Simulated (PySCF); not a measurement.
# Accurate constants of CsBr, step by step

What constants does extrapolated CCSD(T) give for CsBr, and what does each step add?

Method: CCSD(T) on RHF, spin-free X2C with a Gaussian nucleus; program: PySCF 2.14.0.

2 further runs of the same task are left out: 2 set aside as unsound or not needed.

## (1) Set-up

```yaml
molecule: CsBr
state: singlet, unpaired electrons none
smaller_basis: Cs cc-pwCVDZ-X2C, Br aug-cc-pVDZ-DK
larger_basis: Cs cc-pwCVTZ-X2C, Br aug-cc-pVTZ-DK
frozen_core_orbitals: 37
extrapolation: correlation as n⁻³ (n = 2, 3), Hartree–Fock as (n+1)·exp(−9√n)
corrections: none
distances_Å: 2.7079, 2.8310, 2.9541, 3.0772, 3.2003, 3.3541, 3.5080
masses_u: 132.9054, 78.9183
dissociation_limit: Cs + Br
```

Started as:

```
> OMP_NUM_THREADS=4 python comp.py task.json out
```

## (2) The runs

What does the calculation give? Wanted: for each run, Re; ωe; ωexe; αe; De.

As calculated:

```csv
level,Re (Å),ωe (cm⁻¹),ωexe (cm⁻¹),αe (cm⁻¹),De (eV)
"CCSD(T), smaller basis",3.1826,139.8,0.356,0.000117,3.836
"CCSD(T), larger basis",3.1177,145.3,0.366,0.000121,3.985
HF/CBS,3.1896,136.2,0.345,0.000118,3.139
MP2/CBS,3.0837,149.3,0.380,0.000124,4.191
CCSD/CBS,3.1064,146.5,0.371,0.000123,3.980
CCSD(T)/CBS,3.0981,147.6,0.373,0.000123,4.066
```

Differences from the measured constants:

```csv
level,Re (mÅ),ωe (%)
"CCSD(T), smaller basis",+110,-6.6
"CCSD(T), larger basis",+45,-2.9
HF/CBS,+117,-9.0
MP2/CBS,+11,-0.2
CCSD/CBS,+34,-2.1
CCSD(T)/CBS,+26,-1.4
```

The last step gives Re = 3.0981 Å, ωe = 147.6 cm⁻¹ and De = 4.066 eV; the smaller basis alone is off from it by +84.5 mÅ and -0.23 eV. Near the minimum the mean field binds by 3.11 eV and correlation adds 0.95 eV of binding. Measured (Huber and Herzberg, Constants of Diatomic Molecules, 1979): Re = 3.072251 Å, ωe = 149.66 cm⁻¹, so the last step misses by +25.8 mÅ and -2.0 cm⁻¹. T1 is 0.009. Spin–orbit coupling and excitations beyond (T) are left out.

**Sources of the measured values.**

From Huber and Herzberg, Constants of Diatomic Molecules, 1979, for the gas: bond length Re 3.07225 Å; harmonic wavenumber ωe 149.66 cm⁻¹.
